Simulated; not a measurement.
The system is LiCuAuO2.

```xyz
5
Lattice="1.6372 0.9452 6.4188 -1.6372 0.9452 6.4188 0.0000 -1.8905 6.4188" Properties=species:S:1:pos:R:3 pbc="T T T"
Au    0.0000    0.0000   19.0984
Cu    0.0000    0.0000    9.9325
O     0.0000    0.0000    1.9434
O     0.0000    0.0000   17.0270
Li    0.0000    0.0000   14.5821
```

The cell comes from a database or a generator and needn't be the stable form of this composition.

```yaml
Program: an electronic-structure code
Task: relaxation of cell and atoms
Functional: PBE
Potentials_or_basis: built-in PAW
Cutoff: "420 eV (not typed: the program's choice for these potentials)"
k_mesh: 9 × 9 × 9
Occupations: fermi-dirac, width 0.05 eV
Spin: no spin polarisation
```

At the start: volume 11.92 Å³/atom.

Task: Where does the relaxation end?

Result: It ends after 15 steps and the volume is 12.52 Å³/atom (+5.0 %); space group R3m (No. 160, to 0.05 Å).

The path:
```tsv
step	energy change (eV)	largest force (eV/Å)	volume (Å³)
1	0.0000	0.3330	59.60
2	-0.0106	0.2379	59.33
3	-0.0238	0.2382	59.39
4	-0.0345	0.1828	59.78
5	-0.0423	0.0987	60.90
6	-0.0468	0.0961	61.56
7	-0.0449	0.0363	62.64
8	-0.0466	0.0414	62.24
9	-0.0468	0.0408	62.20
10	-0.0467	0.0027	62.26
11	-0.0558	0.0028	62.26
12	-0.0553	0.0053	62.52
13	-0.0552	0.0132	62.57
14	-0.0551	0.0010	62.60
15	-0.0560	0.0010	62.60
```

Final structure:
```
Au Cu O Li
1.0
     1.65780    0.95713    6.57487
    -1.65780    0.95713    6.57487
     0.00000   -1.91426    6.57487
Au Cu O Li
1 1 2 1
Cartesian
  0.0000 0.0000 19.4585
  0.0000 0.0000 10.5415
  0.0000 0.0000 1.7212
  0.0000 0.0000 17.3386
  0.0000 0.0000 15.0451
```

Caveat: the plane-wave basis is chosen anew once the cell has moved, so the energies of steps on either side of that aren't comparable; the pressure holds a Pulay correction of +0.4 GPa for the finite cutoff; an odd number of electrons without spin polarisation forces a metal; a magnetic or distorted state may lie lower; the run has no spin polarisation.

The PBE cell relaxation behind this (5 atoms in its input) took 2.1 min of wall time on 2 threads of AMD EPYC 7R43 (Zen 3), with a peak memory of 0.51 GiB. The command was `dft run input.yaml --threads 2 --pin off --max-ram 5632MiB --backend cpu --events-out ev --progress --plain --runs-dir out`. The host was shared, so the time is rough. The program was a development build.
